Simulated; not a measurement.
# EuCd2Sb2 (P-3m1): equation of state with a fit, by script

Aim: an equation of state with a fit, for EuCd2Sb2 (P-3m1), run from a script.

All numbers are computed with an electronic-structure code, driven from Python. Level of theory: DFT r2SCAN, plane waves, PAW.

### Step 1. Starting point

The structure is trigonal, space group P-3m1 (No. 164). The conventional cell has a = 4.744 Å, b = 4.744 Å, c = 7.705 Å, α = 90.00°, β = 90.00°, γ = 120.00°. Eu (site symmetry -3m) has 6 Sb at 3.33 Å as nearest neighbours. Around Cd (site symmetry 3m) lie 4 Sb at 2.89 to 3.00 Å. Sb (site symmetry 3m) is surrounded by 4 Cd at 2.89 to 3.00 Å.

The script holds or builds the structure itself.

### Step 2. The script

eos_eucd2sb2.py reads:

```python
"""Bulk modulus of EuCd2Sb2 from an E(V) curve."""

import warnings

import dft as az
import numpy as np
from scipy.optimize import curve_fit

VECTORS = np.array([
    [4.74392, 0.0, 0.0],
    [-2.37196, 4.10836, 0.0],
    [0.0, 0.0, 7.70452],
])
SITES = [
    ("Eu", (0.0, 0.0, 0.0), 4.9),
    ("Cd", (2 / 3, 1 / 3, 0.3653), 0.0),
    ("Cd", (1 / 3, 2 / 3, 0.6347), 0.0),
    ("Sb", (2 / 3, 1 / 3, 0.75441), 0.0),
    ("Sb", (1 / 3, 2 / 3, 0.24559), 0.0),
]


def build(cell):
    crystal = az.Crystal(lattice=az.Lattice.of(cell))
    for symbol, position, moment in SITES:
        crystal = crystal.atom(symbol, position, moment=moment or None)
    return crystal

def vinet(v, e0, v0, b0, b1):
    eta = (v / v0) ** (1 / 3)
    return e0 + 2 * b0 * v0 / (b1 - 1) ** 2 * (2 - (5 + 3 * b1 * (eta - 1) - 3 * eta) * np.exp(-1.5 * (b1 - 1) * (eta - 1)))


def main() -> None:
    warnings.simplefilter("ignore", az.DeckWarning)

    # uniform scaling of the cell
    volumes, energies, pressures = [], [], []
    for scale in np.linspace(0.88, 1.12, 7):
        cell = VECTORS * scale ** (1 / 3)
        calculation = (
            build(cell).calculation()
            .functional("r2scan")
            .pseudopotentials("paw")
            .basis(47 * az.Ry)
            .occupations("methfessel_paxton", width=100 * az.meV)
            .spin("collinear")
            .mixing("broyden")
            .scf(self_checks="high")
            .kpoints(7, 7, 4)
            .stress()
        )
        rep = calculation.run(threads=1).report
        volumes.append(abs(np.linalg.det(cell)) / len(SITES))
        energies.append(rep["free_energy_ev"] / len(SITES))
        pressures.append(np.trace(rep["stress_gpa"]) / 3)
        print(f"V = {volumes[-1]:8.4f} A^3/atom  F = {energies[-1]:.5f} eV/atom  P = {pressures[-1]:8.3f} GPa")

    guess = (min(energies), volumes[int(np.argmin(energies))], 0.5, 4.5)
    (e0, v0, b0, b1), _ = curve_fit(vinet, np.array(volumes), np.array(energies), p0=guess, maxfev=20000)
    print(f"Vinet fit: V0 = {v0:.4f} A^3/atom, B0 = {160.21766 * b0:.1f} GPa, B1 = {b1:.2f}")
    print("largest residual", round(1000 * float(np.abs(vinet(np.array(volumes), e0, v0, b0, b1) - energies).max()), 3), "meV/atom")


if __name__ == "__main__":
    main()
```

### Step 3. Running it

Command:

```sh
$ python eos_eucd2sb2.py
```

What it wrote:

```text
V =  26.4280 A^3/atom  F = -7663.52814 eV/atom  P =    7.638 GPa
V =  27.6293 A^3/atom  F = -7663.57291 eV/atom  P =    4.432 GPa
V =  28.8305 A^3/atom  F = -7663.59627 eV/atom  P =    1.894 GPa
V =  30.0318 A^3/atom  F = -7663.60251 eV/atom  P =   -0.157 GPa
V =  31.2331 A^3/atom  F = -7663.59492 eV/atom  P =   -1.808 GPa
V =  32.4343 A^3/atom  F = -7663.57621 eV/atom  P =   -3.134 GPa
V =  33.6356 A^3/atom  F = -7663.54855 eV/atom  P =   -4.203 GPa
Vinet fit: V0 = 29.9292 A^3/atom, B0 = 46.7 GPa, B1 = 4.41
largest residual 0.028 meV/atom
```

Run time: 17 min. Hardware: 1 thread of Arm Neoverse V2, shared host; peak memory 1.7 GiB.

Lines on the test bed's own set-up are left out of the output.

### Step 4. The engine's runs

From the records of these 7 runs:

```csv
run,volume (Å³/atom),energy from run 4 (meV/atom),pressure (GPa),moment (μB/cell),SCF cycles,CPU time (s)
1,26.428,74.37,7.64,7.00,22,120
2,27.629,29.60,4.43,7.00,21,120
3,28.831,6.24,1.89,6.98,22,130
4,30.032,0.00,-0.16,6.97,22,130
5,31.233,7.60,-1.81,6.97,22,150
6,32.434,26.31,-3.13,6.97,22,160
7,33.636,53.96,-4.20,6.97,27,200
```

Energies are free energies F = E - TS of the smeared occupations. 

### Step 5. Outcome

| quantity | value |
| --- | --- |
| runs compared | 7 |
| range of energy | 74.37 meV/atom |
| lowest point, volume (Å³/atom) | 30.032 |
| equilibrium volume (fit) | 29.93 Å³/atom |
| bulk modulus (fit) | 47 GPa |

A third-order Birch-Murnaghan fit through the 7 points has its minimum at 29.93 Å³ an atom, 0.3 % below the typed cell, with a bulk modulus of 47 GPa and dB/dP = 4.4. From that minimum the energy rises by 74.4 meV an atom on the compressed side and 54.0 meV on the expanded side. What to keep in mind:
- Open f shells: without a Hubbard U, without spin-orbit coupling; the state reached hangs on the start and needn't be the lowest.
- Shape and fractional positions are held along the curve, so the bulk modulus is an upper value where they are free to relax.
- Pressure is positive in compression.
- r2SCAN tends to overestimate the moments of itinerant magnets.
- The structure comes from a database of computed cells and needn't be a stable or known phase.
